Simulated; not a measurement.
# GaH4+ (triplet): PBE, r2SCAN, PBE0 over a scan of the distance Ga1–H4, cc-pVDZ, part 2 of 3

Gaussian basis; cc-pVDZ, all electrons in the functionals. The steps go on from the part before.

## 16. r2SCAN, 1.794 Å

Contents of in.yaml:

```yaml
crystal:
  periodic: [false, false, false]
  atoms:
    - {symbol: Ga, position_ang: [0.000821, -0.000819, 0.001705]}
    - {symbol: H, position_ang: [0.653325, 0.663286, 1.355574]}
    - {symbol: H, position_ang: [-0.661694, -0.654913, 1.355586]}
    - {symbol: H, position_ang: [-0.713337, 0.711603, -1.481828]}
    - {symbol: H, position_ang: [0.664917, -0.663325, -1.347302]}
basis:
  gaussian: {orbitals: cc-pVDZ}
total_charge: 1
magnetization: {spin_polarized: true, initial_magnetization: 2}
hamiltonian: {xc: {name: r2SCAN}}
output: {forces: true}
```

The run is started by

```
$ dft run in.yaml --threads 1 --pin off --events-out ev --progress --plain --max-ram 2393MiB
```

The program printed:

```text
Functional definition: r2SCAN
  name "r2SCAN"
  cite "Furness, Kaplan, Ning, Perdew & Sun, J. Phys. Chem. Lett. 11, 8208 (2020) doi:10.1021/acs.jpclett.0c02405"
  cite "Furness, Kaplan, Ning, Perdew & Sun, J. Phys. Chem. Lett. 11, 9248 (2020) doi:10.1021/acs.jpclett.0c03077"
  parent r2scan
  parameter k0 = 0.174
  parameter k1 = 0.065
  parameter a1 = 4.9479
  exchange = r2scan_x(k0 = k0, k1 = k1, a1 = a1)
  correlation = r2scan_c
610 factors; their error is unknown
mean field evaluation 1: about -52428.0034 eV, gradient 5.7e0 eV
mean field evaluation 2: about -52428.2187 eV, gradient 2.5e0 eV
mean field evaluation 4: about -52428.2772 eV, gradient 2.3e-1 eV
mean field evaluation 8: about -52428.2681 eV, gradient 3.6e-2 eV
mean field evaluation 16: about -52428.2681 eV, gradient 3.1e-5 eV
mean field -52428.26807115 eV, -1926.7033144583 hartree, gradient 3.1e-5 eV, S^2 2.016277; 0 other end points of the search recorded, 0 dependent functions left out
the calculation of the forces begins
reference -52428.26808509 eV, -1926.7033149706 hartree; 18, 16 occupied and 29, 31 virtual orbitals, 610 factors
Total energy: -52428.26808509 eV, -1926.7033149706 hartree
Atom 0 at     0.000821    -0.000819     0.001705 Å, force     0.064779    -0.064631    -0.949647 eV/Å
Atom 1 at     0.653325     0.663286     1.355574 Å, force    -0.005116     0.125370    -0.022998 eV/Å
Atom 2 at    -0.661694    -0.654913     1.355586 Å, force    -0.125382     0.004813    -0.022997 eV/Å
Atom 3 at    -0.713337     0.711603    -1.481828 Å, force     0.207256    -0.206750     0.692651 eV/Å
Atom 4 at     0.664917    -0.663325    -1.347302 Å, force    -0.141536     0.141197     0.302991 eV/Å
Dipole moment:    -0.043666     0.043561     0.000653 e Å
```

It took 1.5 s on 1 thread of INTEL XEON PLATINUM 8581C at 2.30GHz, shared host.

From the report: ⟨S²⟩ of the determinant 2.016 (pure triplet: 2.00).

From 1.643 Å: +6.3 kJ/mol.

## 17. r2SCAN, 2.011 Å

Contents of in.yaml:

```yaml
crystal:
  periodic: [false, false, false]
  atoms:
    - {symbol: Ga, position_ang: [0.002001, -0.001997, 0.004158]}
    - {symbol: H, position_ang: [0.654506, 0.662109, 1.358027]}
    - {symbol: H, position_ang: [-0.660513, -0.656090, 1.358039]}
    - {symbol: H, position_ang: [-0.798540, 0.796598, -1.658822]}
    - {symbol: H, position_ang: [0.666097, -0.664503, -1.344849]}
basis:
  gaussian: {orbitals: cc-pVDZ}
total_charge: 1
magnetization: {spin_polarized: true, initial_magnetization: 2}
hamiltonian: {xc: {name: r2SCAN}}
```

Same command.

The program printed (excerpt; [...] marks lines left out):

```text
Functional definition: r2SCAN
  name "r2SCAN"
  cite "Furness, Kaplan, Ning, Perdew & Sun, J. Phys. Chem. Lett. 11, 8208 (2020) doi:10.1021/acs.jpclett.0c02405"
  cite "Furness, Kaplan, Ning, Perdew & Sun, J. Phys. Chem. Lett. 11, 9248 (2020) doi:10.1021/acs.jpclett.0c03077"
  parent r2scan
[...]
610 factors; their error is unknown
[...]
mean field -52428.08076233 eV, -1926.6964309860 hartree, gradient 4.0e-5 eV, S^2 2.017490; 0 other end points of the search recorded, 0 dependent functions left out
reference -52428.08077626 eV, -1926.6964314979 hartree; 18, 16 occupied and 29, 31 virtual orbitals, 610 factors
Total energy: -52428.08077626 eV, -1926.6964314979 hartree
```

It took 1.4 s on 1 thread of INTEL XEON PLATINUM 8581C at 2.30GHz, shared host.

From the report: ⟨S²⟩ of the determinant 2.017 (pure triplet: 2.00).

From 1.643 Å: +24.4 kJ/mol.

## 18. r2SCAN, 2.307 Å

Contents of in.yaml:

```yaml
crystal:
  periodic: [false, false, false]
  atoms:
    - {symbol: Ga, position_ang: [0.003612, -0.003603, 0.007503]}
    - {symbol: H, position_ang: [0.656116, 0.660502, 1.361372]}
    - {symbol: H, position_ang: [-0.658903, -0.657697, 1.361384]}
    - {symbol: H, position_ang: [-0.914762, 0.912538, -1.900251]}
    - {symbol: H, position_ang: [0.667708, -0.666109, -1.341504]}
basis:
  gaussian: {orbitals: cc-pVDZ}
total_charge: 1
magnetization: {spin_polarized: true, initial_magnetization: 2}
hamiltonian: {xc: {name: r2SCAN}}
```

The command is unchanged.

The program printed (excerpt; [...] marks lines left out):

```text
Functional definition: r2SCAN
  name "r2SCAN"
  cite "Furness, Kaplan, Ning, Perdew & Sun, J. Phys. Chem. Lett. 11, 8208 (2020) doi:10.1021/acs.jpclett.0c02405"
  cite "Furness, Kaplan, Ning, Perdew & Sun, J. Phys. Chem. Lett. 11, 9248 (2020) doi:10.1021/acs.jpclett.0c03077"
  parent r2scan
[...]
610 factors; their error is unknown
[...]
mean field -52427.85480602 eV, -1926.6881272448 hartree, gradient 8.0e-5 eV, S^2 2.014707; 0 other end points of the search recorded, 0 dependent functions left out
reference -52427.85482015 eV, -1926.6881277643 hartree; 18, 16 occupied and 29, 31 virtual orbitals, 610 factors
Total energy: -52427.85482015 eV, -1926.6881277643 hartree
```

Run time: 1.5 s. Hardware: 1 thread of INTEL XEON PLATINUM 8581C at 2.30GHz, shared host.

From the report: ⟨S²⟩ of the determinant 2.015 (pure triplet: 2.00).

From 1.643 Å: +46.2 kJ/mol.

## 19. r2SCAN, 2.655 Å

Contents of in.yaml:

```yaml
crystal:
  periodic: [false, false, false]
  atoms:
    - {symbol: Ga, position_ang: [0.005505, -0.005492, 0.011436]}
    - {symbol: H, position_ang: [0.658009, 0.658614, 1.365305]}
    - {symbol: H, position_ang: [-0.657010, -0.659585, 1.365317]}
    - {symbol: H, position_ang: [-1.051401, 1.048845, -2.184094]}
    - {symbol: H, position_ang: [0.669601, -0.667998, -1.337571]}
basis:
  gaussian: {orbitals: cc-pVDZ}
total_charge: 1
magnetization: {spin_polarized: true, initial_magnetization: 2}
hamiltonian: {xc: {name: r2SCAN}}
output: {forces: true}
```

The command is unchanged.

The program printed:

```text
Functional definition: r2SCAN
  name "r2SCAN"
  cite "Furness, Kaplan, Ning, Perdew & Sun, J. Phys. Chem. Lett. 11, 8208 (2020) doi:10.1021/acs.jpclett.0c02405"
  cite "Furness, Kaplan, Ning, Perdew & Sun, J. Phys. Chem. Lett. 11, 9248 (2020) doi:10.1021/acs.jpclett.0c03077"
  parent r2scan
  parameter k0 = 0.174
  parameter k1 = 0.065
  parameter a1 = 4.9479
  exchange = r2scan_x(k0 = k0, k1 = k1, a1 = a1)
  correlation = r2scan_c
610 factors; their error is unknown
mean field evaluation 1: about -52426.9320 eV, gradient 7.8e0 eV
mean field evaluation 2: about -52427.2267 eV, gradient 6.0e0 eV
mean field evaluation 4: about -52427.7068 eV, gradient 3.9e-1 eV
mean field evaluation 8: about -52427.6971 eV, gradient 5.6e-2 eV
mean field evaluation 16: about -52427.6972 eV, gradient 5.5e-5 eV
mean field -52427.69718711 eV, -1926.6823348568 hartree, gradient 5.5e-5 eV, S^2 2.014172; 0 other end points of the search recorded, 0 dependent functions left out
the calculation of the forces begins
reference -52427.69720151 eV, -1926.6823353859 hartree; 18, 16 occupied and 29, 31 virtual orbitals, 610 factors
Total energy: -52427.69720151 eV, -1926.6823353859 hartree
Atom 0 at     0.005505    -0.005492     0.011436 Å, force     1.205662    -1.202768    -1.564226 eV/Å
Atom 1 at     0.658009     0.658614     1.365305 Å, force    -0.133090     0.355543     0.133707 eV/Å
Atom 2 at    -0.657010    -0.659585     1.365317 Å, force    -0.355862     0.132233     0.133709 eV/Å
Atom 3 at    -1.051401     1.048845    -2.184094 Å, force     0.041812    -0.041708     0.343053 eV/Å
Atom 4 at     0.669601    -0.667998    -1.337571 Å, force    -0.758521     0.756700     0.953756 eV/Å
Dipole moment:    -0.143209     0.142863     0.039526 e Å
```

Run time: 1.6 s. Hardware: 1 thread of INTEL XEON PLATINUM 8581C at 2.30GHz, shared host.

From the report: ⟨S²⟩ of the determinant 2.014 (pure triplet: 2.00).

From 1.643 Å: +61.4 kJ/mol.

## 20. r2SCAN, 3.022 Å

Contents of in.yaml:

```yaml
crystal:
  periodic: [false, false, false]
  atoms:
    - {symbol: Ga, position_ang: [0.007502, -0.007483, 0.015583]}
    - {symbol: H, position_ang: [0.660006, 0.656622, 1.369452]}
    - {symbol: H, position_ang: [-0.655013, -0.661577, 1.369464]}
    - {symbol: H, position_ang: [-1.195500, 1.192593, -2.483434]}
    - {symbol: H, position_ang: [0.671597, -0.669989, -1.333424]}
basis:
  gaussian: {orbitals: cc-pVDZ}
total_charge: 1
magnetization: {spin_polarized: true, initial_magnetization: 2}
hamiltonian: {xc: {name: r2SCAN}}
```

Launched as before.

The program printed (excerpt; [...] marks lines left out):

```text
Functional definition: r2SCAN
  name "r2SCAN"
  cite "Furness, Kaplan, Ning, Perdew & Sun, J. Phys. Chem. Lett. 11, 8208 (2020) doi:10.1021/acs.jpclett.0c02405"
  cite "Furness, Kaplan, Ning, Perdew & Sun, J. Phys. Chem. Lett. 11, 9248 (2020) doi:10.1021/acs.jpclett.0c03077"
  parent r2scan
[...]
610 factors; their error is unknown
[...]
mean field -52427.61201267 eV, -1926.6792047540 hartree, gradient 6.4e-5 eV, S^2 2.017240; 0 other end points of the search recorded, 0 dependent functions left out
reference -52427.61202752 eV, -1926.6792052996 hartree; 18, 16 occupied and 29, 31 virtual orbitals, 610 factors
Total energy: -52427.61202752 eV, -1926.6792052996 hartree
```

Run time: 1.5 s. Hardware: 1 thread of INTEL XEON PLATINUM 8581C at 2.30GHz, shared host.

From the report: ⟨S²⟩ of the determinant 2.017 (pure triplet: 2.00).

From 1.643 Å: +69.6 kJ/mol.

## 21. r2SCAN, 3.679 Å

Contents of in.yaml:

```yaml
crystal:
  periodic: [false, false, false]
  atoms:
    - {symbol: Ga, position_ang: [0.011076, -0.011049, 0.023008]}
    - {symbol: H, position_ang: [0.663580, 0.653056, 1.376877]}
    - {symbol: H, position_ang: [-0.651439, -0.665143, 1.376889]}
    - {symbol: H, position_ang: [-1.453465, 1.449931, -3.019310]}
    - {symbol: H, position_ang: [0.675172, -0.673555, -1.325999]}
basis:
  gaussian: {orbitals: cc-pVDZ}
total_charge: 1
magnetization: {spin_polarized: true, initial_magnetization: 2}
hamiltonian: {xc: {name: r2SCAN}}
```

Same command.

The program printed (excerpt; [...] marks lines left out):

```text
Functional definition: r2SCAN
  name "r2SCAN"
  cite "Furness, Kaplan, Ning, Perdew & Sun, J. Phys. Chem. Lett. 11, 8208 (2020) doi:10.1021/acs.jpclett.0c02405"
  cite "Furness, Kaplan, Ning, Perdew & Sun, J. Phys. Chem. Lett. 11, 9248 (2020) doi:10.1021/acs.jpclett.0c03077"
  parent r2scan
[...]
610 factors; their error is unknown
[...]
mean field -52427.53814307 eV, -1926.6764900963 hartree, gradient 6.4e-5 eV, S^2 2.021317; 0 other end points of the search recorded, 0 dependent functions left out
reference -52427.53815857 eV, -1926.6764906658 hartree; 18, 16 occupied and 29, 31 virtual orbitals, 610 factors
Total energy: -52427.53815857 eV, -1926.6764906658 hartree
```

Wall time 1.5 s (1 thread of INTEL XEON PLATINUM 8581C at 2.30GHz, shared host).

From the report: ⟨S²⟩ of the determinant 2.021 (pure triplet: 2.00).

From 1.643 Å: +76.8 kJ/mol.

## 22. r2SCAN, 4.480 Å

Contents of in.yaml:

```yaml
crystal:
  periodic: [false, false, false]
  atoms:
    - {symbol: Ga, position_ang: [0.015433, -0.015396, 0.032060]}
    - {symbol: H, position_ang: [0.667938, 0.648709, 1.385929]}
    - {symbol: H, position_ang: [-0.647081, -0.669490, 1.385941]}
    - {symbol: H, position_ang: [-1.767971, 1.763672, -3.672638]}
    - {symbol: H, position_ang: [0.679529, -0.677902, -1.316947]}
basis:
  gaussian: {orbitals: cc-pVDZ}
total_charge: 1
magnetization: {spin_polarized: true, initial_magnetization: 2}
hamiltonian: {xc: {name: r2SCAN}}
```

Launched as before.

The program printed (excerpt; [...] marks lines left out):

```text
Functional definition: r2SCAN
  name "r2SCAN"
  cite "Furness, Kaplan, Ning, Perdew & Sun, J. Phys. Chem. Lett. 11, 8208 (2020) doi:10.1021/acs.jpclett.0c02405"
  cite "Furness, Kaplan, Ning, Perdew & Sun, J. Phys. Chem. Lett. 11, 9248 (2020) doi:10.1021/acs.jpclett.0c03077"
  parent r2scan
[...]
610 factors; their error is unknown
[...]
mean field -52427.50220498 eV, -1926.6751693955 hartree, gradient 1.4e-5 eV, S^2 2.022845; 0 other end points of the search recorded, 0 dependent functions left out
reference -52427.50222134 eV, -1926.6751699968 hartree; 18, 16 occupied and 29, 31 virtual orbitals, 610 factors
Total energy: -52427.50222134 eV, -1926.6751699968 hartree
```

Wall time 1.5 s (1 thread of INTEL XEON PLATINUM 8581C at 2.30GHz, shared host).

From the report: ⟨S²⟩ of the determinant 2.023 (pure triplet: 2.00).

From 1.643 Å: +80.2 kJ/mol.

## 23. r2SCAN, 5.611 Å

Contents of in.yaml:

```yaml
crystal:
  periodic: [false, false, false]
  atoms:
    - {symbol: Ga, position_ang: [0.021586, -0.021534, 0.044842]}
    - {symbol: H, position_ang: [0.674090, 0.642571, 1.398711]}
    - {symbol: H, position_ang: [-0.640929, -0.675628, 1.398723]}
    - {symbol: H, position_ang: [-2.212048, 2.206670, -4.595127]}
    - {symbol: H, position_ang: [0.685682, -0.684040, -1.304165]}
basis:
  gaussian: {orbitals: cc-pVDZ}
total_charge: 1
magnetization: {spin_polarized: true, initial_magnetization: 2}
hamiltonian: {xc: {name: r2SCAN}}
output: {forces: true}
```

Launched as before.

The program printed:

```text
Functional definition: r2SCAN
  name "r2SCAN"
  cite "Furness, Kaplan, Ning, Perdew & Sun, J. Phys. Chem. Lett. 11, 8208 (2020) doi:10.1021/acs.jpclett.0c02405"
  cite "Furness, Kaplan, Ning, Perdew & Sun, J. Phys. Chem. Lett. 11, 9248 (2020) doi:10.1021/acs.jpclett.0c03077"
  parent r2scan
  parameter k0 = 0.174
  parameter k1 = 0.065
  parameter a1 = 4.9479
  exchange = r2scan_x(k0 = k0, k1 = k1, a1 = a1)
  correlation = r2scan_c
610 factors; their error is unknown
mean field evaluation 1: about -52420.4682 eV, gradient 8.8e0 eV
mean field evaluation 2: about -52408.5279 eV, gradient 2.1e1 eV
mean field evaluation 4: about -52427.4612 eV, gradient 1.7e0 eV
mean field evaluation 8: about -52427.4892 eV, gradient 9.2e-2 eV
mean field evaluation 16: about -52427.4893 eV, gradient 4.0e-5 eV
mean field -52427.48928450 eV, -1926.6746945769 hartree, gradient 4.1e-5 eV, S^2 2.023255; 2 other end points of the search recorded, 0 dependent functions left out
the calculation of the forces begins
reference -52427.48930196 eV, -1926.6746952184 hartree; 18, 16 occupied and 29, 31 virtual orbitals, 610 factors
Total energy: -52427.48930196 eV, -1926.6746952184 hartree
Atom 0 at     0.021586    -0.021534     0.044842 Å, force     1.423743    -1.420319    -1.184075 eV/Å
Atom 1 at     0.674090     0.642571     1.398711 Å, force    -0.126950     0.380498     0.174315 eV/Å
Atom 2 at    -0.640929    -0.675628     1.398723 Å, force    -0.380802     0.126033     0.174317 eV/Å
Atom 3 at    -2.212048     2.206670    -4.595127 Å, force     0.001488    -0.001484     0.003354 eV/Å
Atom 4 at     0.685682    -0.684040    -1.304165 Å, force    -0.917478     0.915272     0.832088 eV/Å
Dipole moment:    -0.039798     0.039704     0.262414 e Å
```

Wall time 1.8 s (1 thread of INTEL XEON PLATINUM 8581C at 2.30GHz, shared host).

From the report: ⟨S²⟩ of the determinant 2.023 (pure triplet: 2.00).

From 1.643 Å: +81.5 kJ/mol.

## 24. PBE0, 1.305 Å

Contents of in.yaml:

```yaml
crystal:
  periodic: [false, false, false]
  atoms:
    - {symbol: Ga, position_ang: [-0.001839, 0.001835, -0.003821]}
    - {symbol: H, position_ang: [0.650665, 0.665940, 1.350048]}
    - {symbol: H, position_ang: [-0.664354, -0.652259, 1.350060]}
    - {symbol: H, position_ang: [-0.521335, 0.520068, -1.082979]}
    - {symbol: H, position_ang: [0.662257, -0.660671, -1.352828]}
basis:
  gaussian: {orbitals: cc-pVDZ}
total_charge: 1
magnetization: {spin_polarized: true, initial_magnetization: 2}
hamiltonian: {xc: {name: PBE0}}
output: {orbitals: {seedname: orbitals}}
```

Launched as before.

The program printed (excerpt; [...] marks lines left out):

```text
Functional definition: PBE0
  name "PBE0"
  cite "Adamo & Barone, J. Chem. Phys. 110, 6158 (1999) doi:10.1063/1.478522"
  cite "Perdew, Burke & Ernzerhof, Phys. Rev. Lett. 77, 3865 (1996) doi:10.1103/PhysRevLett.77.3865"
  parent pbe
[...]
494 factors; integrals over basis functions are off by at most 2.3e-3 eV
[...]
mean field -52420.71477061 eV, -1926.4257357833 hartree, gradient 6.9e-5 eV, S^2 2.009948; 0 other end points of the search recorded, 0 dependent functions left out
reference -52420.71480085 eV, -1926.4257368947 hartree; 18, 16 occupied and 29, 31 virtual orbitals, 494 factors
Total energy: -52420.71480085 eV, -1926.4257368947 hartree
```

Run time: 0.99 s. Hardware: 1 thread of INTEL XEON PLATINUM 8581C at 2.30GHz, shared host.

From the report: ⟨S²⟩ of the determinant 2.010 (pure triplet: 2.00).

## 25. PBE0, 1.511 Å

Contents of in.yaml:

```yaml
crystal:
  periodic: [false, false, false]
  atoms:
    - {symbol: Ga, position_ang: [-0.000719, 0.000717, -0.001493]}
    - {symbol: H, position_ang: [0.651786, 0.664822, 1.352376]}
    - {symbol: H, position_ang: [-0.663233, -0.653377, 1.352388]}
    - {symbol: H, position_ang: [-0.602219, 0.600755, -1.251001]}
    - {symbol: H, position_ang: [0.663377, -0.661789, -1.350500]}
basis:
  gaussian: {orbitals: cc-pVDZ}
total_charge: 1
magnetization: {spin_polarized: true, initial_magnetization: 2}
hamiltonian: {xc: {name: PBE0}}
output: {forces: true, orbitals: {seedname: orbitals}}
```

Launched as before.

The program printed:

```text
Functional definition: PBE0
  name "PBE0"
  cite "Adamo & Barone, J. Chem. Phys. 110, 6158 (1999) doi:10.1063/1.478522"
  cite "Perdew, Burke & Ernzerhof, Phys. Rev. Lett. 77, 3865 (1996) doi:10.1103/PhysRevLett.77.3865"
  parent pbe
  parameter a = 0.25
  parameter kappa = 0.804
  parameter beta = 0.06672455060314922
  exchange = (1 - a)*pbe_x(kappa = kappa, mu = beta*pi^2/3) + a*exact_x
  correlation = pbe_c(beta = beta)
493 factors; integrals over basis functions are off by at most 2.3e-3 eV
mean field evaluation 1: about -52421.3321 eV, gradient 4.7e0 eV
mean field evaluation 2: about -52421.4908 eV, gradient 1.1e0 eV
mean field evaluation 4: about -52421.5205 eV, gradient 5.0e-1 eV
mean field evaluation 8: about -52421.5230 eV, gradient 9.1e-3 eV
mean field evaluation 16: about -52421.5230 eV, gradient 5.5e-5 eV
mean field -52421.52298480 eV, -1926.4554371070 hartree, gradient 5.5e-5 eV, S^2 2.010518; 0 other end points of the search recorded, 0 dependent functions left out
the calculation of the forces begins
reference -52421.52301504 eV, -1926.4554382182 hartree; 18, 16 occupied and 29, 31 virtual orbitals, 493 factors
Total energy: -52421.52301504 eV, -1926.4554382182 hartree
Atom 0 at    -0.000719     0.000717    -0.001493 Å, force     0.339737    -0.338903     1.534335 eV/Å
Atom 1 at     0.651786     0.664822     1.352376 Å, force     0.069823    -0.030991     0.024967 eV/Å
Atom 2 at    -0.663233    -0.653377     1.352388 Å, force     0.031159    -0.069747     0.024967 eV/Å
Atom 3 at    -0.602219     0.600755    -1.251001 Å, force    -0.622733     0.621218    -1.360344 eV/Å
Atom 4 at     0.663377    -0.661789    -1.350500 Å, force     0.182014    -0.181577    -0.223925 eV/Å
Dipole moment:     0.033019    -0.032940    -0.001376 e Å
```

Run time: 1.4 s. Hardware: 1 thread of INTEL XEON PLATINUM 8581C at 2.30GHz, shared host.

From the report: ⟨S²⟩ of the determinant 2.011 (pure triplet: 2.00).

## 26. PBE0, 1.643 Å

Contents of in.yaml:

```yaml
crystal:
  periodic: [false, false, false]
  atoms:
    - {symbol: Ga, position_ang: [0.000000, 0.000000, 0.000000]}
    - {symbol: H, position_ang: [0.652504, 0.664105, 1.353869]}
    - {symbol: H, position_ang: [-0.662515, -0.654094, 1.353881]}
    - {symbol: H, position_ang: [-0.654085, 0.652495, -1.358743]}
    - {symbol: H, position_ang: [0.664096, -0.662506, -1.349007]}
basis:
  gaussian: {orbitals: cc-pVDZ}
total_charge: 1
magnetization: {spin_polarized: true, initial_magnetization: 2}
hamiltonian: {xc: {name: PBE0}}
output: {orbitals: {seedname: orbitals}}
```

Same command.

The program printed (excerpt; [...] marks lines left out):

```text
Functional definition: PBE0
  name "PBE0"
  cite "Adamo & Barone, J. Chem. Phys. 110, 6158 (1999) doi:10.1063/1.478522"
  cite "Perdew, Burke & Ernzerhof, Phys. Rev. Lett. 77, 3865 (1996) doi:10.1103/PhysRevLett.77.3865"
  parent pbe
[...]
492 factors; integrals over basis functions are off by at most 2.3e-3 eV
[...]
mean field -52421.62209970 eV, -1926.4590795122 hartree, gradient 1.9e-5 eV, S^2 2.011402; 0 other end points of the search recorded, 0 dependent functions left out
reference -52421.62212982 eV, -1926.4590806193 hartree; 18, 16 occupied and 29, 31 virtual orbitals, 492 factors
Total energy: -52421.62212982 eV, -1926.4590806193 hartree
```

It took 0.93 s on 1 thread of INTEL XEON PLATINUM 8581C at 2.30GHz, shared host.

From the report: ⟨S²⟩ of the determinant 2.011 (pure triplet: 2.00).

(Part 2 of 3 ends here.)

Hardware used for the timed runs behind this: one thread of Intel Xeon Platinum 8581C. The machines were shared, and the program was a development build.
